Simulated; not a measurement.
# C (Graphite 2H): a point defect seen from the nuclei (Y on a C site), part 2 of 2

How do the nuclei near a point defect see it? The defect is Y on a C site in C (Graphite 2H) (cell charge -1), first unrelaxed. The cell is a supercell built from an entry of the Crystallography Open Database (COD) (the entry's cell lengths or inner coordinates differ somewhat from later room-temperature determinations). Planned: a single point, then a check of ecutrho_ratio with kind.

DFT, PBE, plane-wave PAW, default files, scalar-relativistic, as far as a step names no other.

## (3) Settings changed: basis.ecutrho_ratio = 12, scf.eigensolver.kind = davidson

The COD entry's cell or inner coordinates are ideal or old and differ from later refinements, so a difference from it is no clean test against experiment.

The input, input.yaml:

```yaml
crystal:
  lattice:
    - [7.41, 0.0, 0.0]
    - [-3.705, 6.4172482419, 0.0]
    - [0.0, 0.0, 6.79]
  atoms:
    - { symbol: "Y", position: [0.0, 0.0, 0.0] }
    - { symbol: C, position: [0.0, 0.3333333333, 0.0] }
    - { symbol: C, position: [0.0, 0.6666666667, 0.0] }
    - { symbol: C, position: [0.3333333333, 0.0, 0.0] }
    - { symbol: C, position: [0.3333333333, 0.3333333333, 0.0] }
    - { symbol: C, position: [0.3333333333, 0.6666666667, 0.0] }
    - { symbol: C, position: [0.6666666667, 0.0, 0.0] }
    - { symbol: C, position: [0.6666666667, 0.3333333333, 0.0] }
    - { symbol: C, position: [0.6666666667, 0.6666666667, 0.0] }
    - { symbol: C, position: [0.0, 0.0, 0.5] }
    - { symbol: C, position: [0.0, 0.3333333333, 0.5] }
    - { symbol: C, position: [0.0, 0.6666666667, 0.5] }
    - { symbol: C, position: [0.3333333333, 0.0, 0.5] }
    - { symbol: C, position: [0.3333333333, 0.3333333333, 0.5] }
    - { symbol: C, position: [0.3333333333, 0.6666666667, 0.5] }
    - { symbol: C, position: [0.6666666667, 0.0, 0.5] }
    - { symbol: C, position: [0.6666666667, 0.3333333333, 0.5] }
    - { symbol: C, position: [0.6666666667, 0.6666666667, 0.5] }
    - { symbol: C, position: [0.1111111111, 0.2222222222, 0.005] }
    - { symbol: C, position: [0.1111111111, 0.5555555556, 0.005] }
    - { symbol: C, position: [0.1111111111, 0.8888888889, 0.005] }
    - { symbol: C, position: [0.4444444444, 0.2222222222, 0.005] }
    - { symbol: C, position: [0.4444444444, 0.5555555556, 0.005] }
    - { symbol: C, position: [0.4444444444, 0.8888888889, 0.005] }
    - { symbol: C, position: [0.7777777778, 0.2222222222, 0.005] }
    - { symbol: C, position: [0.7777777778, 0.5555555556, 0.005] }
    - { symbol: C, position: [0.7777777778, 0.8888888889, 0.005] }
    - { symbol: C, position: [0.2222222222, 0.1111111111, 0.505] }
    - { symbol: C, position: [0.2222222222, 0.4444444444, 0.505] }
    - { symbol: C, position: [0.2222222222, 0.7777777778, 0.505] }
    - { symbol: C, position: [0.5555555556, 0.1111111111, 0.505] }
    - { symbol: C, position: [0.5555555556, 0.4444444444, 0.505] }
    - { symbol: C, position: [0.5555555556, 0.7777777778, 0.505] }
    - { symbol: C, position: [0.8888888889, 0.1111111111, 0.505] }
    - { symbol: C, position: [0.8888888889, 0.4444444444, 0.505] }
    - { symbol: C, position: [0.8888888889, 0.7777777778, 0.505] }
total_charge: -1
kpoints:
  mp_grid: { grid: [3, 3, 3] }
scf:
  occupations: { method: fermi_dirac, width: 0.01 }
  eigensolver: { kind: davidson }
hamiltonian:
  xc: pbe
  pseudopotentials: { kind: paw }
output:
  forces: true
  stress: true
  populations: true
  efg: { contact_densities: true }
  write_density: true
  write_potential: true
  elf: true
  volumetric_format: npy
basis:
  ecutrho_ratio: 12
```

On the command line:

```console
dft run input.yaml --threads 1 --pin off --max-ram 2560MiB --backend cpu --events-out ev --progress --plain --runs-dir out
```

The log of the run:

```text
Warning: RAYON_NUM_THREADS=1 ignored (pool sized by the plan → 1); use --threads N
Y: output.efg is read without spin–orbit coupling, which moves field gradients at and beside such atoms by some per cent and up to a factor of two; PAW files take it under magnetization.noncollinear and magnetization.spin_orbit
Engine: dft, aarch64-unknown-linux-gnu
Pseudopotentials: kind: paw
Pseudopotential: Y, paw, valence charge 11, recommended cutoff 420 eV (normal), Y.paw
Pseudopotential: C, paw, valence charge 4, recommended cutoff 420 eV (normal), C.paw
Functional definition: PBE
  parameter kappa = 0.804
  parameter beta = 0.06672455060314922
  exchange = pbe_x(kappa = kappa, mu = beta*pi^2/3)
  correlation = pbe_c(beta = beta)
Crystal: 36 atoms, lattice volume = 322.877 Å³
Basis set: ecut = 420 eV, 6299 PW (Γ), exchange–correlation on 180×180×160 points (8 copies of the dense FFT grid, shifted against one another)
Bands: 112, of which v1, the nominal top of the filled ones, is band 76 counted from 1 (75 counted from 0)
Symmetry: 6 space group operations
Space group: P3m1 (ITA 156), of the structure as read, at distance tolerance 6.9e-5 Å
k-points: 7 of 27 (time reversal used)
Non-local potential: Y, projectors of the file, l = 0: 3, l = 1: 2, l = 2: 2, l = 3: 1
Non-local potential: C, projectors of the file, l = 0: 2, l = 1: 2, l = 2: 1
PAW form: soft (Blöchl's): semilocal exchange-correlation on the pseudo side does not see the compensation charge
PAW one-centre angular grid: Y, 590 points (default); XC on 64 Gauss nodes
PAW one-centre angular grid: C, 110 points (default); XC on 64 Gauss nodes
Initial density: superposition of atomic densities (neutral atoms scaled as one to the charged cell's electrons: chi_scale 0, normalization atom), corrected by the library's trained network
Initial wavefunctions: pseudopotential atomic-orbital guess
Functional: x = pbe(κ = 0.804, μ = 0.2195149727645171), c = pbe(β = 0.06672455060314922)
SCF iter   1: F=—  HF=-12585.376645 eV  |F-HF|=—  |Δ(HF+E_count)|=         —  Δρ=3.98e-2  dr2=5.70e0  ethr=1.77e-3  ⟨swp⟩=11.9  Hψ=4005  notcnv=0
preconditioner: auto → Kerker (q_TF=auto, 2.406 Å⁻¹)  [metal: Δε(μ)=0.017 eV  Ē_g=15.072 eV  σ=0.010 eV  W_gap=0.39  n_scr=70 (ndim 8)  ℏωp=25.0 eV  f_vac=0.004  D(μ)=28.59/eV (n_scr^D=356)]
SCF iter   2: F=—  HF=-12584.511754 eV  |F-HF|=—  |Δ(HF+E_count)|=   8.65e-1  Δρ=1.75e-2  dr2=1.23e0  ethr=1.77e-3  ⟨swp⟩=3.6  Hψ=1616  notcnv=0  defer=2
preconditioner: auto → Resta (q_TF=auto, 2.406 Å⁻¹)  ε∞=3.7  [insulator: Δε(μ)=0.035 eV  Ē_g=15.084 eV  σ=0.010 eV  W_gap=0.63  n_scr=70 (ndim 8)  ℏωp=25.0 eV  f_vac=0.005  D(μ)=21.58/eV (n_scr^D=228)  ε∞_Penn≈3.7]
SCF iter   3: F=—  HF=-12584.285047 eV  |F-HF|=—  |Δ(HF+E_count)|=   2.27e-1  Δρ=7.79e-3  dr2=2.33e-1  ethr=8.11e-4  ⟨swp⟩=5.4  Hψ=1921  notcnv=0
SCF iter   4: F=—  HF=-12584.292156 eV  |F-HF|=—  |Δ(HF+E_count)|=   7.11e-3  Δρ=8.79e-3  dr2=4.24e-1  ethr=1.53e-4  ⟨swp⟩=5.4  Hψ=1818  notcnv=0
iter 5 solved again at ethr=1.12e-5 eV; its pass at ethr=1.53e-4 eV (dr2=1.70e-2 eV) is discarded
SCF iter   5: F=—  HF=-12584.262286 eV  |F-HF|=—  |Δ(HF+E_count)|=   2.99e-2  Δρ=1.90e-3  dr2=1.79e-2  ethr=1.12e-5  ⟨swp⟩=7.4  Hψ=3381  notcnv=0  defer=2
SCF iter   6: F=—  HF=-12584.262657 eV  |F-HF|=—  |Δ(HF+E_count)|=   3.71e-4  Δρ=1.24e-3  dr2=8.48e-3  ethr=1.12e-5  ⟨swp⟩=4.9  Hψ=1581  notcnv=0  defer=2
SCF iter   7: F=—  HF=-12584.262482 eV  |F-HF|=—  |Δ(HF+E_count)|=   1.75e-4  Δρ=4.59e-4  dr2=1.17e-3  ethr=5.58e-6  ⟨swp⟩=2.6  Hψ=1404  notcnv=0  defer=2
SCF iter   8: F=—  HF=-12584.262450 eV  |F-HF|=—  |Δ(HF+E_count)|=   3.20e-5  Δρ=7.17e-5  dr2=2.25e-5  ethr=7.67e-7  ⟨swp⟩=2.9  Hψ=1347  notcnv=0  defer=2
SCF iter   9: F=—  HF=-12584.262472 eV  |F-HF|=—  |Δ(HF+E_count)|=   2.23e-5  Δρ=1.84e-5  dr2=1.30e-6  ethr=1.48e-8  ⟨swp⟩=3.3  Hψ=1385  notcnv=0  defer=1
SCF iter  10: F=-12584.262472 eV  HF=-12584.262472 eV  |F-HF|=5.58e-8  |Δ(HF+E_count)|=   1.42e-7  Δρ=3.29e-6  dr2=7.09e-8  ethr=8.56e-10  ⟨swp⟩=3.4  Hψ=1578  notcnv=0  defer=1
SCF 1 converged in 10 iterations: F = -12584.262472 eV  dr2 = 7.09e-8
  Residual-converged pass: ⟨swp⟩=7.0  Hψ=3429  notcnv=0  max |occ|·‖R‖ = 9.6e-9 eV (tolerance 1.0e-8 eV)  dr2=7.57e-8  dr2_onsite=4.17e-10  max |Δocc| = 2.8e-9
SCF converged after 10 iterations
Free energy (F): -12584.262472 eV
Harris-Foulkes:  -12584.262472 eV  (|F-HF|=5.58e-8)
Internal energy: -12584.252345 eV  (E = F + TS)
E sigma→0 (E₀):  -12584.257409 eV
Entropy (-TS):   -0.010127 eV (-0.281 meV/atom)
Fermi energy:    8.233418 eV
--- Per-component energies (eV) ---
  E_band       = -336.402502
  E_kinetic    = 3596.451958
  E_local      = -6432.888508  (includes V_loc(G=0)·N_el)
  E_nonlocal   = 1032.243562
  E_hartree    = 2046.040043
  E_xc         = -1883.304372
  E_vxc        = -2319.216305  (∫ρ·V_xc dr)
  E_paw        = -6313.823884  (= ΣΔE_a)
  E_vpaw       = -305.068355  (= ΣTr[D̂ρ^β])
  E_aug_tail   = 0.000003  (compensation charges beyond the density's cutoff)
  E_ewald      = -4628.971148
  E_smearing   = -0.010127  (= −TS)
  E_closure    = -0.000000  (closes the sum)
  E_deformation_potential = -14.901982  (in the stress; not in F)
  Σ components = -12584.262472   (vs F -12584.262472, Δ=0.00e0)
--- Forces (eV/Å), atoms counted from 1 ---
  atom   1  Y      0.00000000     0.00000000    -3.41443723
  atom   2  C     -1.75677506     1.03800308     0.44904369
  atom   3  C      0.02054950    -2.04041337     0.44904369
  atom   4  C      1.77732457     1.00241029     0.44904369
  atom   5  C      1.75677506     1.03800308     0.44904369
  atom   6  C      0.00000000    -0.00000000     0.56261144
  atom   7  C     -1.77732457     1.00241029     0.44904369
  atom   8  C      0.00000000    -0.00000000     0.48012557
  atom   9  C     -0.02054950    -2.04041337     0.44904369
  atom  10  C      0.00000000     0.00000000     0.50289751
  atom  11  C     -0.02822227     0.03114647     0.55060018
  atom  12  C      0.01286249    -0.04001444     0.55060018
  atom  13  C      0.04108477     0.00886797     0.55060018
  atom  14  C      0.02822227     0.03114647     0.55060018
  atom  15  C      0.00000000     0.00000000     0.55606720
  atom  16  C     -0.04108477     0.00886797     0.55060018
  atom  17  C      0.00000000     0.00000000     0.55271638
  atom  18  C     -0.01286249    -0.04001444     0.55060018
  atom  19  C      0.00000000    32.99821232     1.03951683
  atom  20  C      0.11664898     0.06734732    -0.64926878
  atom  21  C     28.57729015   -16.49910616     1.03951683
  atom  22  C      0.26615651     0.15366553    -0.48892901
  atom  23  C     -0.11664898     0.06734732    -0.64926878
  atom  24  C      0.00000000    -0.13469463    -0.64926878
  atom  25  C     -0.26615651     0.15366553    -0.48892901
  atom  26  C      0.00000000    -0.30733106    -0.48892901
  atom  27  C    -28.57729015   -16.49910616     1.03951683
  atom  28  C      0.20364681     0.11757554    -0.53597812
  atom  29  C      0.00000000     0.00995489    -0.55612838
  atom  30  C      0.00862119    -0.00497745    -0.55612838
  atom  31  C      0.00000000     0.05277457    -0.55502379
  atom  32  C      0.04570412    -0.02638728    -0.55502379
  atom  33  C     -0.00862119    -0.00497745    -0.55612838
  atom  34  C     -0.20364681     0.11757554    -0.53597812
  atom  35  C     -0.04570412    -0.02638728    -0.55502379
  atom  36  C      0.00000000    -0.23515109    -0.53597812
  max |Σ_I F_I| component: 4.10e-4 eV/Å
--- Stress (GPa, compression-positive) ---
       39.289724       0.000000       0.000000
        0.000000      39.289724       0.000000
        0.000000       0.000000       0.890627
  P = ⅓ Tr σ = 26.4900 GPa (264.900 kbar)
--- PAW observables at the nuclei: V_zz in 10²¹ V/m², potentials from the cell's mean, atoms counted from 1 ---
  atom   1  Y  V_zz =   -84.041550   η = 0.0000   by run symmetry: allowed
            electrostatic potential = -5716.090088 V   contact ρ = 443886.488611 e/Å³
  atom   2  C  V_zz =    -1.265306   η = 0.5108   by run symmetry: allowed
            electrostatic potential = -413.616973 V   contact ρ = 867.154473 e/Å³
  atom   3  C  V_zz =    -1.265306   η = 0.5108   by run symmetry: allowed
            electrostatic potential = -413.616973 V   contact ρ = 867.154473 e/Å³
  atom   4  C  V_zz =    -1.265306   η = 0.5108   by run symmetry: allowed
            electrostatic potential = -413.616973 V   contact ρ = 867.154473 e/Å³
  atom   5  C  V_zz =    -1.265306   η = 0.5108   by run symmetry: allowed
            electrostatic potential = -413.616973 V   contact ρ = 867.154473 e/Å³
  atom   6  C  V_zz =    +2.014316   η = 0.0000   by run symmetry: allowed
            electrostatic potential = -413.708766 V   contact ρ = 867.036244 e/Å³
  atom   7  C  V_zz =    -1.265306   η = 0.5108   by run symmetry: allowed
            electrostatic potential = -413.616973 V   contact ρ = 867.154473 e/Å³
  atom   8  C  V_zz =    +2.336299   η = 0.0000   by run symmetry: allowed
            electrostatic potential = -413.686206 V   contact ρ = 867.097346 e/Å³
  atom   9  C  V_zz =    -1.265306   η = 0.5108   by run symmetry: allowed
            electrostatic potential = -413.616973 V   contact ρ = 867.154473 e/Å³
  atom  10  C  V_zz =    +2.106193   η = 0.0000   by run symmetry: allowed
            electrostatic potential = -413.292448 V   contact ρ = 867.011613 e/Å³
  atom  11  C  V_zz =    +2.010751   η = 0.0348   by run symmetry: allowed
            electrostatic potential = -413.435457 V   contact ρ = 867.004526 e/Å³
  atom  12  C  V_zz =    +2.010751   η = 0.0348   by run symmetry: allowed
            electrostatic potential = -413.435457 V   contact ρ = 867.004526 e/Å³
  atom  13  C  V_zz =    +2.010751   η = 0.0348   by run symmetry: allowed
            electrostatic potential = -413.435457 V   contact ρ = 867.004526 e/Å³
  atom  14  C  V_zz =    +2.010751   η = 0.0348   by run symmetry: allowed
            electrostatic potential = -413.435457 V   contact ρ = 867.004526 e/Å³
  atom  15  C  V_zz =    +1.968524   η = 0.0000   by run symmetry: allowed
            electrostatic potential = -413.466204 V   contact ρ = 866.992094 e/Å³
  atom  16  C  V_zz =    +2.010751   η = 0.0348   by run symmetry: allowed
            electrostatic potential = -413.435457 V   contact ρ = 867.004526 e/Å³
  atom  17  C  V_zz =    +2.055291   η = 0.0000   by run symmetry: allowed
            electrostatic potential = -413.472605 V   contact ρ = 867.016585 e/Å³
  atom  18  C  V_zz =    +2.010751   η = 0.0348   by run symmetry: allowed
            electrostatic potential = -413.435457 V   contact ρ = 867.004526 e/Å³
  atom  19  C  V_zz =    -2.961479   η = 0.4651   by run symmetry: allowed
            electrostatic potential = -414.727948 V   contact ρ = 869.234123 e/Å³
  atom  20  C  V_zz =    +1.434904   η = 0.5877   by run symmetry: allowed
            electrostatic potential = -413.678542 V   contact ρ = 867.129809 e/Å³
  atom  21  C  V_zz =    -2.961479   η = 0.4651   by run symmetry: allowed
            electrostatic potential = -414.727948 V   contact ρ = 869.234123 e/Å³
  atom  22  C  V_zz =    +0.617495   η = 0.2301   by run symmetry: allowed
            electrostatic potential = -414.022836 V   contact ρ = 866.691596 e/Å³
  atom  23  C  V_zz =    +1.434904   η = 0.5877   by run symmetry: allowed
            electrostatic potential = -413.678542 V   contact ρ = 867.129809 e/Å³
  atom  24  C  V_zz =    +1.434904   η = 0.5877   by run symmetry: allowed
            electrostatic potential = -413.678542 V   contact ρ = 867.129809 e/Å³
  atom  25  C  V_zz =    +0.617495   η = 0.2301   by run symmetry: allowed
            electrostatic potential = -414.022836 V   contact ρ = 866.691596 e/Å³
  atom  26  C  V_zz =    +0.617495   η = 0.2301   by run symmetry: allowed
            electrostatic potential = -414.022836 V   contact ρ = 866.691596 e/Å³
  atom  27  C  V_zz =    -2.961479   η = 0.4651   by run symmetry: allowed
            electrostatic potential = -414.727948 V   contact ρ = 869.234123 e/Å³
  atom  28  C  V_zz =    +1.907534   η = 0.0686   by run symmetry: allowed
            electrostatic potential = -413.397304 V   contact ρ = 866.972115 e/Å³
  atom  29  C  V_zz =    +1.965503   η = 0.0067   by run symmetry: allowed
            electrostatic potential = -413.459049 V   contact ρ = 866.986489 e/Å³
  atom  30  C  V_zz =    +1.965503   η = 0.0067   by run symmetry: allowed
            electrostatic potential = -413.459049 V   contact ρ = 866.986490 e/Å³
  atom  31  C  V_zz =    +1.939587   η = 0.0175   by run symmetry: allowed
            electrostatic potential = -413.480312 V   contact ρ = 866.980240 e/Å³
  atom  32  C  V_zz =    +1.939587   η = 0.0175   by run symmetry: allowed
            electrostatic potential = -413.480312 V   contact ρ = 866.980240 e/Å³
  atom  33  C  V_zz =    +1.965503   η = 0.0067   by run symmetry: allowed
            electrostatic potential = -413.459049 V   contact ρ = 866.986490 e/Å³
  atom  34  C  V_zz =    +1.907534   η = 0.0686   by run symmetry: allowed
            electrostatic potential = -413.397304 V   contact ρ = 866.972115 e/Å³
  atom  35  C  V_zz =    +1.939587   η = 0.0175   by run symmetry: allowed
            electrostatic potential = -413.480312 V   contact ρ = 866.980240 e/Å³
  atom  36  C  V_zz =    +1.907534   η = 0.0686   by run symmetry: allowed
            electrostatic potential = -413.397304 V   contact ρ = 866.972115 e/Å³
--- Band table (eV; the first three rows and the last of 7) ---
[... 4 lines left out ...]
--- Löwdin populations: 36 sites ---
  site symbol       q [e]
     0      Y     10.7400
     1      C      4.0061
     2      C      4.0061
     3      C      4.0061
     4      C      4.0061
     5      C      3.9891
     6      C      4.0061
     7      C      3.9619
     8      C      4.0061
     9      C      4.0183
    10      C      3.9874
    11      C      3.9874
    12      C      3.9874
    13      C      3.9874
    14      C      3.9859
    15      C      3.9874
    16      C      3.9791
    17      C      3.9874
    18      C      3.9552
    19      C      3.9939
    20      C      3.9552
    21      C      4.0644
    22      C      3.9939
    23      C      3.9939
    24      C      4.0644
    25      C      4.0644
    26      C      3.9552
    27      C      4.0047
    28      C      3.9915
    29      C      3.9915
    30      C      3.9855
    31      C      3.9855
    32      C      3.9915
    33      C      4.0047
    34      C      3.9855
    35      C      4.0047
  spilling = 0.009075 (of n_electrons = 152.000000)
```

Run time: 69 s. Hardware: 1 thread of Arm Neoverse V2, shared host; peak memory 1.1 GiB.

At the end: no gap over 0.1 eV on the mesh, largest force 33.015 eV/Å, pressure 26.5 GPa.

Beside the values of step 2 (V_zz in 10²¹ V/m²; 10 of 14 rows, with the four largest changes of size):

```csv
site,atoms,"V_zz, PBE","V_zz, new settings","η, PBE","η, new settings"
Y,1,-84.0,-84.0,0.00,0.00
C19,"19, 21, 27",-2.96,-2.96,0.47,0.47
C2,"2, 3, 4, …",-1.26,-1.27,0.51,0.51
C22,"22, 25, 26",0.62,0.62,0.23,0.23
C10,10,2.11,2.11,0.00,0.00
C28,"28, 34, 36",1.91,1.91,0.07,0.07
C20,"20, 23, 24",1.43,1.43,0.59,0.59
C11,"11, 12, 13, …",2.01,2.01,0.03,0.03
C6,6,2.01,2.01,0.00,0.00
C8,8,2.34,2.34,0.00,0.00
```

The sizes of the gradients above 0.15 moved by 0.0 % in the median, 0.1 % at the site that moves most (small gradients counted from 0.15; C22, 0.617). The free energy stayed within 0.1 meV/atom.

## (4) Results

This closing draws on all 2 parts.

```
                                                                         quantity                                                                                                            value
                                                                   state (step 2)                                     no gap over 0.1 eV on the mesh, largest force 33.015 eV/Å, pressure 26.5 GPa
                                                 V_zz by site, step 2 (10²¹ V/m²)                                Y -84.0, C19 -2.96, C2 -1.26, C22 0.62, C10 2.11, C28 1.91, C20 1.43, C11 2.01, …
step 3 (basis.ecutrho_ratio = 12, scf.eigensolver.kind = davidson) against step 2  0.0 % in the median, 0.1 % at the site that moves most (small gradients counted from 0.15; C22, 0.617 to 0.617)
```

The largest gradient sits at Y (3 C at 1.43 Å; also 9 C at 2.47–2.85 Å). The runs allow no spin. With states at the Fermi level, this mesh doesn't settle the gradients near the defect. The atoms are not relaxed at this level (largest force 33.01 eV/Å). The cell stands at 26 GPa, so host cell and defect together are far from ambient conditions, and the values don't describe a crystal at zero pressure. The run isn't spin-polarised, and a state with spin may lie lower. The defect repeats with the cell of 36 atoms, so it feels its images: sites between two images don't show the values beside a lone defect, and zeros or small values of η there can come from the images' arrangement. C carries a gradient in the pure host already, so the values there aren't the defect's effect alone. A uniform background compensates the cell's charge. The defect cell has no gap above 0.1 eV on its mesh, so the values hang on the smearing and the k-mesh. The cell keeps the host's lattice, where the PBE pressure is 26 GPa (in a charged cell this depends on the convention for the mean potential). The neighbours have not yet relaxed around the defect (largest force 33 eV/Å), so the values at and beside it are those of a strained start, not of the defect in a real crystal. The program warns that gradients near heavy atoms lack spin–orbit coupling.
